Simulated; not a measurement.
**Sr4HfO: from a guess to a relaxed structure**

Aim: relax a trial structure of Sr4HfO and see where it ends.

Method: DFT PBE, scalar-relativistic, plane waves, PAW.

## 1. The system as given

The structure is cubic, space group F-43m (No. 216). The conventional cell has a = 8.714 Å, b = 8.714 Å, c = 8.714 Å, α = 90.00°, β = 90.00°, γ = 90.00°. Hf (site symmetry -43m) has 12 Sr at 3.61 Å and 4 O at 3.77 Å as nearest neighbours. Around O (site symmetry -43m) lie 12 Sr at 3.61 Å and 4 Hf at 3.77 Å.

Coordinates:

```xyz
6
Lattice="0.0000 4.3568 4.3568 4.3568 0.0000 4.3568 4.3568 4.3568 0.0000" Properties=species:S:1:pos:R:3 pbc="T T T"
Sr    3.2677    3.2677    5.4459
Sr    5.4459    5.4459    5.4459
Sr    3.2677    5.4459    3.2677
Sr    5.4459    3.2677    3.2677
Hf    0.0000    0.0000    0.0000
O     2.1784    2.1784    2.1784
```

Recipe of the guess: species swapped into a database cell of LaYAl4 (F-43m, No. 216), with O on the La sites, Hf on the Y sites and Sr on the Al sites. The dimensions are guesses.

## 2. Probe: one point on a coarse mesh

Input file input.yaml:

```yaml
crystal:
  lattice:
    - [0.0, 4.35683044, 4.35683044]
    - [4.35683044, 0.0, 4.35683044]
    - [4.35683044, 4.35683044, 0.0]
  atoms:
    - { symbol: Sr, position: [0.624989, 0.624989, 0.12503301] }
    - { symbol: Sr, position: [0.624989, 0.624989, 0.624989] }
    - { symbol: Sr, position: [0.624989, 0.12503301, 0.624989] }
    - { symbol: Sr, position: [0.12503301, 0.624989, 0.624989] }
    - { symbol: Hf, position: [0.0, 0.0, 0.0] }
    - { symbol: O, position: [0.25, 0.25, 0.25] }
basis:
  ecutwfc: 420
kpoints:
  mp_grid: { grid: [4, 4, 4] }
hamiltonian:
  xc: pbe
scf:
  occupations: { method: gaussian, width: 0.1 }
  lower_state_search: "off"
output:
  forces: true
  stress: true
  eigenvalues: true
```

The run is started by

```console
$ dft run input.yaml --threads 1 --pin off --max-ram 2560MiB --backend cpu --events-out ev --progress --plain --runs-dir out
```

What it wrote, cut to the lines that bear on the results:

```text
Warning: RAYON_NUM_THREADS=1 ignored (pool sized by the plan → 1); use --threads N
[...]
Pseudopotentials: kind: paw
Pseudopotential: Sr, paw, valence charge 10, recommended cutoff 420 eV (normal), Sr.paw
Pseudopotential: Hf, paw, valence charge 26, recommended cutoff 420 eV (normal), Hf.paw
Pseudopotential: O, paw, valence charge 6, recommended cutoff 420 eV (normal), O.paw
Functional definition: PBE
[...]
Crystal: 6 atoms, lattice volume = 165.402 Å³
Basis set: ecut = 420 eV, 3287 PW (Γ), exchange–correlation on 90×90×90 points (8 copies of the dense FFT grid, shifted against one another)
Bands: 44, of which v1, the nominal top of the filled ones, is band 36 counted from 1 (35 counted from 0)
Symmetry: 24 space group operations
[...]
SCF converged after 9 iterations
Free energy (F): -30455.283478 eV
[...]
E sigma→0 (E₀):  -30455.267148 eV
Entropy (-TS):   -0.032662 eV (-5.444 meV/atom)
Fermi energy:    10.058348 eV
[...]
--- Forces (eV/Å), atoms counted from 1 ---
  atom   1  Sr     0.18970759     0.18970759    -0.18970759
  atom   2  Sr    -0.18970759    -0.18970759    -0.18970759
  atom   3  Sr     0.18970759    -0.18970759     0.18970759
  atom   4  Sr    -0.18970759     0.18970759     0.18970759
  atom   5  Hf    -0.00000000     0.00000000     0.00000000
  atom   6  O     -0.00000000    -0.00000000     0.00000000
[...]
--- Stress (GPa, compression-positive) ---
        9.027104      -0.000000      -0.000000
        0.000000       9.027104       0.000000
       -0.000000       0.000000       9.027104
  P = ⅓ Tr σ = 9.0271 GPa (90.271 kbar)
--- Band table (eV; the first three rows and the last of 8) ---
[...]
```

Wall time 8.3 s (1 thread of Intel Xeon at 2.70GHz, shared host); peak memory 0.42 GiB.

The probe gives pressure 9.0 GPa, largest force 0.33 eV/Å, gap on this mesh none (metal). A guess like this is first relaxed loosely on the coarse mesh.

(Part 1 of 3 ends here.)
